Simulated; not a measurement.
# SiAsH₂ (doublet): PBE, r2SCAN, PBE0, B3LYP, r2SCAN0 over vertical spin and charge gaps and displaced geometries, cc-pVDZ

How well do these functionals follow the top wave-function level for SiAsH₂ (doublet) over vertical spin and charge gaps and displaced geometries?

The runs use an electronic-structure code, Gaussian basis; cc-pVDZ, all electrons in the functionals.

Plan: PBE, r2SCAN, PBE0, B3LYP, r2SCAN0, at charge 0, doublet; charge 0, quartet; charge 1, singlet; charge 1, triplet; displaced geometry v1; displaced geometry v2 (not every functional at every point).

19 further runs of the same task are left out: 6 that didn't finish, 13 set aside as unsound or not needed. Runs told in other sessions of the task aren't counted.

### Step 1. What is computed

The geometry is a PBE0/def2-TZVP stationary point (not a proven minimum). No spin-orbit coupling is included. The filled d shell of As may be among the frozen orbitals whatever the setting's name suggests.

4 atoms, charge 0, spin multiplicity 2.

Atoms are counted from 1 here; the program's logs count them from 0.

Bond lengths: Si1–As2 2.172 Å, Si1–H3 1.503 Å, As2–H4 1.524 Å. Angles: As2–Si1–H3 117.3°, Si1–As2–H4 93.5°.

No dispersion term is added. B3LYP takes the VWN-RPA correlation.

The geometry shown and the zero of energy belong to the point charge 0, doublet. The yardstick, RCCSDT(Q), and other wave-function levels (R restricted, U unrestricted, valence and pair active spaces) come from earlier runs.

### Step 2. PBE, charge 0, doublet

Contents of in.yaml:

```yaml
crystal:
  periodic: [false, false, false]
  atoms:
    - {symbol: Si, position_ang: [0.000000, -0.130861, 1.559201]}
    - {symbol: As, position_ang: [0.000000, 0.053275, -0.605120]}
    - {symbol: H, position_ang: [0.000000, 1.141309, 2.359007]}
    - {symbol: H, position_ang: [0.000000, -1.454938, -0.825589]}
basis:
  gaussian: {orbitals: cc-pVDZ}
magnetization: {spin_polarized: true, initial_magnetization: 1}
hamiltonian: {xc: {name: PBE}}
output: {orbitals: {seedname: orbitals}}
```

Started as:

```sh
> dft run in.yaml --threads 1 --pin off --events-out ev --progress --plain --max-ram 2393MiB
```

Log (excerpt; [...] marks lines left out):

```text
Functional definition: PBE
  name "PBE"
  cite "Perdew, Burke & Ernzerhof, Phys. Rev. Lett. 77, 3865 (1996) doi:10.1103/PhysRevLett.77.3865"
  parent pbe
[...]
600 factors; integrals over basis functions are off by at most 1.4e-3 eV
[...]
mean field -68735.63286738 eV, -2525.9879171908 hartree, gradient 4.6e-5 eV, S^2 0.758653; 7 other end points of the search recorded, 0 dependent functions left out
reference -68735.63289536 eV, -2525.9879182191 hartree; 25, 24 occupied and 30, 31 virtual orbitals, 600 factors
Total energy: -68735.63289536 eV, -2525.9879182191 hartree
```

It took 4.1 s on 1 thread of Arm Neoverse V1, shared host.

From the report: ⟨S²⟩ of the determinant 0.759 (pure doublet: 0.75).

### Step 3. PBE, charge 0, quartet

in.yaml: that of step 2 with these lines changed.

```diff
@@ -9,3 +9,3 @@
   gaussian: {orbitals: cc-pVDZ}
-magnetization: {spin_polarized: true, initial_magnetization: 1}
+magnetization: {spin_polarized: true, initial_magnetization: 3}
 hamiltonian: {xc: {name: PBE}}
```

The command is unchanged.

Log (excerpt; [...] marks lines left out):

```text
Functional definition: PBE
  name "PBE"
  cite "Perdew, Burke & Ernzerhof, Phys. Rev. Lett. 77, 3865 (1996) doi:10.1103/PhysRevLett.77.3865"
  parent pbe
[...]
600 factors; integrals over basis functions are off by at most 1.4e-3 eV
[...]
mean field -68733.59257550 eV, -2525.9129378472 hartree, gradient 1.3e-5 eV, S^2 3.755025; 0 other end points of the search recorded, 0 dependent functions left out
reference -68733.59260468 eV, -2525.9129389195 hartree; 26, 23 occupied and 29, 32 virtual orbitals, 600 factors
Total energy: -68733.59260468 eV, -2525.9129389195 hartree
```

Wall time 2 s (1 thread of Arm Neoverse V1, shared host).

From the report: ⟨S²⟩ of the determinant 3.755 (pure quartet: 3.75).

From charge 0, doublet: +2.040 eV.

### Step 4. PBE, charge 1, singlet

in.yaml: that of step 3 with these lines changed.

```diff
@@ -9,3 +9,4 @@
   gaussian: {orbitals: cc-pVDZ}
-magnetization: {spin_polarized: true, initial_magnetization: 3}
+total_charge: 1
+magnetization: {spin_polarized: true, initial_magnetization: 0}
 hamiltonian: {xc: {name: PBE}}
```

The command is unchanged.

Log (excerpt; [...] marks lines left out):

```text
Functional definition: PBE
  name "PBE"
  cite "Perdew, Burke & Ernzerhof, Phys. Rev. Lett. 77, 3865 (1996) doi:10.1103/PhysRevLett.77.3865"
  parent pbe
[...]
600 factors; integrals over basis functions are off by at most 1.4e-3 eV
[...]
mean field -68727.03843012 eV, -2525.6720774471 hartree, gradient 1.5e-5 eV, S^2 0.462899; 13 other end points of the search recorded, 0 dependent functions left out
reference -68727.03845789 eV, -2525.6720784678 hartree; 24, 24 occupied and 31, 31 virtual orbitals, 600 factors
Total energy: -68727.03845789 eV, -2525.6720784678 hartree
```

It took 9.5 s on 1 thread of Arm Neoverse V1, shared host.

From the report: ⟨S²⟩ of the determinant 0.463 (pure singlet: 0.00).

From charge 0, doublet: +8.594 eV.

### Step 5. PBE, charge 1, triplet

in.yaml: that of step 4 with these lines changed.

```diff
@@ -10,3 +10,3 @@
 total_charge: 1
-magnetization: {spin_polarized: true, initial_magnetization: 0}
+magnetization: {spin_polarized: true, initial_magnetization: 2}
 hamiltonian: {xc: {name: PBE}}
```

The command is unchanged.

Log (excerpt; [...] marks lines left out):

```text
Functional definition: PBE
  name "PBE"
  cite "Perdew, Burke & Ernzerhof, Phys. Rev. Lett. 77, 3865 (1996) doi:10.1103/PhysRevLett.77.3865"
  parent pbe
[...]
600 factors; integrals over basis functions are off by at most 1.4e-3 eV
[...]
mean field -68726.88988918 eV, -2525.6666186681 hartree, gradient 1.2e-5 eV, S^2 2.002457; 0 other end points of the search recorded, 0 dependent functions left out
reference -68726.88991870 eV, -2525.6666197531 hartree; 25, 23 occupied and 30, 32 virtual orbitals, 600 factors
Total energy: -68726.88991870 eV, -2525.6666197531 hartree
```

It took 2 s on 1 thread of Arm Neoverse V1, shared host.

From the report: ⟨S²⟩ of the determinant 2.002 (pure triplet: 2.00).

From charge 0, doublet: +8.743 eV.

### Step 6. PBE, displaced geometry v1

Contents of in.yaml:

```yaml
crystal:
  periodic: [false, false, false]
  atoms:
    - {symbol: Si, position_ang: [0.000676, -0.119571, 1.567904]}
    - {symbol: As, position_ang: [-0.000157, 0.048422, -0.607570]}
    - {symbol: H, position_ang: [0.047807, 1.195766, 2.313943]}
    - {symbol: H, position_ang: [-0.054970, -1.463295, -0.840850]}
basis:
  gaussian: {orbitals: cc-pVDZ}
magnetization: {spin_polarized: true, initial_magnetization: 1}
hamiltonian: {xc: {name: PBE}}
output: {orbitals: {seedname: orbitals}}
```

Launched as before.

Log (excerpt; [...] marks lines left out):

```text
Functional definition: PBE
  name "PBE"
  cite "Perdew, Burke & Ernzerhof, Phys. Rev. Lett. 77, 3865 (1996) doi:10.1103/PhysRevLett.77.3865"
  parent pbe
[...]
601 factors; integrals over basis functions are off by at most 1.2e-3 eV
[...]
mean field -68735.64338689 eV, -2525.9883037759 hartree, gradient 4.7e-5 eV, S^2 0.758506; 5 other end points of the search recorded, 0 dependent functions left out
reference -68735.64341500 eV, -2525.9883048088 hartree; 25, 24 occupied and 30, 31 virtual orbitals, 601 factors
Total energy: -68735.64341500 eV, -2525.9883048088 hartree
```

It took 2.9 s on 1 thread of Arm Neoverse V1, shared host.

From the report: ⟨S²⟩ of the determinant 0.759 (pure doublet: 0.75).

From charge 0, doublet: -0.011 eV.

### Step 7. PBE, displaced geometry v2

Contents of in.yaml:

```yaml
crystal:
  periodic: [false, false, false]
  atoms:
    - {symbol: Si, position_ang: [0.118515, -0.135843, 1.550690]}
    - {symbol: As, position_ang: [-0.046359, 0.056667, -0.602037]}
    - {symbol: H, position_ang: [0.030261, 1.112277, 2.353910]}
    - {symbol: H, position_ang: [0.113370, -1.539240, -0.812472]}
basis:
  gaussian: {orbitals: cc-pVDZ}
magnetization: {spin_polarized: true, initial_magnetization: 1}
hamiltonian: {xc: {name: PBE}}
output: {orbitals: {seedname: orbitals}}
```

Same command.

Log (excerpt; [...] marks lines left out):

```text
Functional definition: PBE
  name "PBE"
  cite "Perdew, Burke & Ernzerhof, Phys. Rev. Lett. 77, 3865 (1996) doi:10.1103/PhysRevLett.77.3865"
  parent pbe
[...]
600 factors; integrals over basis functions are off by at most 1.3e-3 eV
[...]
mean field -68735.58564668 eV, -2525.9861818621 hartree, gradient 5.7e-5 eV, S^2 0.759073; 5 other end points of the search recorded, 0 dependent functions left out
reference -68735.58567483 eV, -2525.9861828965 hartree; 25, 24 occupied and 30, 31 virtual orbitals, 600 factors
Total energy: -68735.58567483 eV, -2525.9861828965 hartree
```

It took 2.8 s on 1 thread of Arm Neoverse V1, shared host.

From the report: ⟨S²⟩ of the determinant 0.759 (pure doublet: 0.75).

From charge 0, doublet: +0.047 eV.

### Step 8. r2SCAN, charge 0, doublet

Contents of in.yaml:

```yaml
crystal:
  periodic: [false, false, false]
  atoms:
    - {symbol: Si, position_ang: [0.000000, -0.130861, 1.559201]}
    - {symbol: As, position_ang: [0.000000, 0.053275, -0.605120]}
    - {symbol: H, position_ang: [0.000000, 1.141309, 2.359007]}
    - {symbol: H, position_ang: [0.000000, -1.454938, -0.825589]}
basis:
  gaussian: {orbitals: cc-pVDZ}
magnetization: {spin_polarized: true, initial_magnetization: 1}
hamiltonian: {xc: {name: r2SCAN}}
output: {forces: true}
```

Same command.

Log:

```text
Functional definition: r2SCAN
  name "r2SCAN"
  cite "Furness, Kaplan, Ning, Perdew & Sun, J. Phys. Chem. Lett. 11, 8208 (2020) doi:10.1021/acs.jpclett.0c02405"
  cite "Furness, Kaplan, Ning, Perdew & Sun, J. Phys. Chem. Lett. 11, 9248 (2020) doi:10.1021/acs.jpclett.0c03077"
  parent r2scan
  parameter k0 = 0.174
  parameter k1 = 0.065
  parameter a1 = 4.9479
  exchange = r2scan_x(k0 = k0, k1 = k1, a1 = a1)
  correlation = r2scan_c
600 factors; integrals over basis functions are off by at most 1.4e-3 eV
mean field evaluation 1: about -68747.2070 eV, gradient 8.0e0 eV
mean field evaluation 2: about -68745.7008 eV, gradient 1.5e1 eV
mean field evaluation 4: about -68747.8105 eV, gradient 1.0e0 eV
mean field evaluation 8: about -68747.8181 eV, gradient 6.1e-2 eV
mean field evaluation 16: about -68747.8187 eV, gradient 6.6e-4 eV
mean field evaluation 32: about -68746.7820 eV, gradient 4.3e0 eV
mean field -68747.81867150 eV, -2526.4357372325 hartree, gradient 3.4e-5 eV, S^2 0.770281; 6 other end points of the search recorded, 0 dependent functions left out
the calculation of the forces begins
reference -68747.81868045 eV, -2526.4357375613 hartree; 25, 24 occupied and 30, 31 virtual orbitals, 600 factors
Total energy: -68747.81868045 eV, -2526.4357375613 hartree
Atom 0 at     0.000000    -0.130861     1.559201 Å, force    -0.000000    -0.174325     0.165331 eV/Å
Atom 1 at     0.000000     0.053275    -0.605120 Å, force    -0.000000     0.101110    -0.244122 eV/Å
Atom 2 at     0.000000     1.141309     2.359007 Å, force     0.000000     0.165498     0.108960 eV/Å
Atom 3 at     0.000000    -1.454938    -0.825589 Å, force     0.000000    -0.092283    -0.030169 eV/Å
Dipole moment:    -0.000000    -0.071433     0.175889 e Å
```

It took 15 s on 1 thread of Arm Neoverse V1, shared host.

From the report: ⟨S²⟩ of the determinant 0.770 (pure doublet: 0.75).

### Step 9. r2SCAN, charge 0, quartet

in.yaml: that of step 8 with these lines changed.

```diff
@@ -9,3 +9,3 @@
   gaussian: {orbitals: cc-pVDZ}
-magnetization: {spin_polarized: true, initial_magnetization: 1}
+magnetization: {spin_polarized: true, initial_magnetization: 3}
 hamiltonian: {xc: {name: r2SCAN}}
```

Launched as before.

Log:

```text
Functional definition: r2SCAN
  name "r2SCAN"
  cite "Furness, Kaplan, Ning, Perdew & Sun, J. Phys. Chem. Lett. 11, 8208 (2020) doi:10.1021/acs.jpclett.0c02405"
  cite "Furness, Kaplan, Ning, Perdew & Sun, J. Phys. Chem. Lett. 11, 9248 (2020) doi:10.1021/acs.jpclett.0c03077"
  parent r2scan
  parameter k0 = 0.174
  parameter k1 = 0.065
  parameter a1 = 4.9479
  exchange = r2scan_x(k0 = k0, k1 = k1, a1 = a1)
  correlation = r2scan_c
600 factors; integrals over basis functions are off by at most 1.4e-3 eV
mean field evaluation 1: about -68745.4751 eV, gradient 6.8e0 eV
mean field evaluation 2: about -68745.7696 eV, gradient 4.8e0 eV
mean field evaluation 4: about -68745.9796 eV, gradient 5.9e-1 eV
mean field evaluation 8: about -68745.9795 eV, gradient 1.4e-2 eV
mean field evaluation 16: about -68745.9795 eV, gradient 2.3e-5 eV
mean field -68745.97951054 eV, -2526.3681493136 hartree, gradient 2.3e-5 eV, S^2 3.760667; 0 other end points of the search recorded, 0 dependent functions left out
the calculation of the forces begins
reference -68745.97952007 eV, -2526.3681496639 hartree; 26, 23 occupied and 29, 32 virtual orbitals, 600 factors
Total energy: -68745.97952007 eV, -2526.3681496639 hartree
Atom 0 at     0.000000    -0.130861     1.559201 Å, force    -0.000000    -0.351532     3.955118 eV/Å
Atom 1 at     0.000000     0.053275    -0.605120 Å, force    -0.000000     0.375446    -3.855303 eV/Å
Atom 2 at     0.000000     1.141309     2.359007 Å, force     0.000000     0.028808    -0.033155 eV/Å
Atom 3 at     0.000000    -1.454938    -0.825589 Å, force     0.000000    -0.052722    -0.066661 eV/Å
Dipole moment:     0.000000    -0.077378    -0.109993 e Å
```

Run time: 6 s. Hardware: 1 thread of Arm Neoverse V1, shared host.

From the report: ⟨S²⟩ of the determinant 3.761 (pure quartet: 3.75).

From charge 0, doublet: +1.839 eV.

### Step 10. r2SCAN, charge 1, singlet

in.yaml: that of step 9 with these lines changed.

```diff
@@ -9,3 +9,4 @@
   gaussian: {orbitals: cc-pVDZ}
-magnetization: {spin_polarized: true, initial_magnetization: 3}
+total_charge: 1
+magnetization: {spin_polarized: true, initial_magnetization: 0}
 hamiltonian: {xc: {name: r2SCAN}}
```

Same command.

Log:

```text
Functional definition: r2SCAN
  name "r2SCAN"
  cite "Furness, Kaplan, Ning, Perdew & Sun, J. Phys. Chem. Lett. 11, 8208 (2020) doi:10.1021/acs.jpclett.0c02405"
  cite "Furness, Kaplan, Ning, Perdew & Sun, J. Phys. Chem. Lett. 11, 9248 (2020) doi:10.1021/acs.jpclett.0c03077"
  parent r2scan
  parameter k0 = 0.174
  parameter k1 = 0.065
  parameter a1 = 4.9479
  exchange = r2scan_x(k0 = k0, k1 = k1, a1 = a1)
  correlation = r2scan_c
600 factors; integrals over basis functions are off by at most 1.4e-3 eV
mean field evaluation 1: about -68735.9022 eV, gradient 1.8e1 eV
mean field evaluation 2: about -68707.4855 eV, gradient 5.3e1 eV
mean field evaluation 4: about -68738.5912 eV, gradient 5.9e0 eV
mean field evaluation 8: about -68738.9018 eV, gradient 2.2e-1 eV
mean field evaluation 16: about -68738.9625 eV, gradient 6.2e-1 eV
mean field evaluation 32: about -68737.8019 eV, gradient 1.0e1 eV
mean field evaluation 64: about -68738.9213 eV, gradient 7.3e-1 eV
mean field evaluation 96: about -68739.0168 eV, gradient 9.5e-1 eV
mean field -68739.06302925 eV, -2526.1139733146 hartree, gradient 4.4e-6 eV, S^2 0.650437; 12 other end points of the search recorded, 0 dependent functions left out
the calculation of the forces begins
reference -68739.06303868 eV, -2526.1139736610 hartree; 24, 24 occupied and 31, 31 virtual orbitals, 600 factors
Total energy: -68739.06303868 eV, -2526.1139736610 hartree
Atom 0 at     0.000000    -0.130861     1.559201 Å, force     0.000000     0.847695     0.217537 eV/Å
Atom 1 at     0.000000     0.053275    -0.605120 Å, force     0.000000    -0.566026    -0.340794 eV/Å
Atom 2 at     0.000000     1.141309     2.359007 Å, force    -0.000000    -0.250100     0.510841 eV/Å
Atom 3 at     0.000000    -1.454938    -0.825589 Å, force    -0.000000    -0.031569    -0.387584 eV/Å
Dipole moment:    -0.000000    -0.166852     0.671657 e Å
```

It took 37 s on 1 thread of Arm Neoverse V1, shared host.

From the report: ⟨S²⟩ of the determinant 0.650 (pure singlet: 0.00). The determinant of r2SCAN (⟨S²⟩ 0.65) is far from a pure spin state, so its energy mixes those of several spin states; that is harmless only where they are near-degenerate.

From charge 0, doublet: +8.756 eV.

(Part 1 of 3 ends here.)
